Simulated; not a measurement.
# Fe²⁺ in [Ar] 3d6: an all-electron calculation

Wanted: eigenvalues, radial structure and energy terms of the iron ion Fe2+.

The numbers are computed with a radial shooting solver on a logarithmic mesh, Libxc functionals (Dirac Kohn-Sham, LDA (Slater exchange, Perdew-Wang correlation), spin-unpolarised, spherical densities, finite nucleus; open shells fill j = l - 1/2 first), except any that are marked as measured or tabulated.

**1. Starting point**

- element: iron (Z = 26)
- charge: +2
- electrons: 24
- configuration: [Ar] 3d6
- nuclear rms radius: 3.7377 fm

**2. The run**

Input:

```text
Z 26
configuration [Ar] 3d6
relativity Dirac
functional lda,pw
spin unpolarised
j_filling energy
nucleus finite rms 3.7377 fm
c 137.035999084
```

Run with:

```console
python run_ks.py task.json out
```

All runs below come from this command, one after another.

What does the calculation give?

The runs gave:

```
                        quantity                   value
                    total energy     -1269.28438 hartree
exchange-correlation share of it                  4.17 %
                            −T/E                  1.0135
          highest occupied level       3d5/2, -25.939 eV
    most extended occupied level  3d5/2, <r> = 1.08 bohr
 radius at density 0.001 e/bohr³               3.05 bohr
    maxima of the radial density                       3
         ionisation energy, NIST         30.65 (exp.) eV
```

**Reading.** The radial density shows 3 maxima for 3 occupied principal shells. Relativity lifts −T/E to 1.013. Minus the highest eigenvalue, 25.939 eV, is 85 % of the tabulated ionisation energy (30.65 eV); the potential of a semilocal functional falls off too fast, so its top eigenvalue is too shallow. Spin polarisation and multiplet splitting are left out.

**Sources of the measured values.**

From NIST: ionisation energy of Fe²⁺ 30.651 ± 0.012 eV.

Timing: the run behind this needed 0.09 s (wall time) on one thread (processor not recorded).
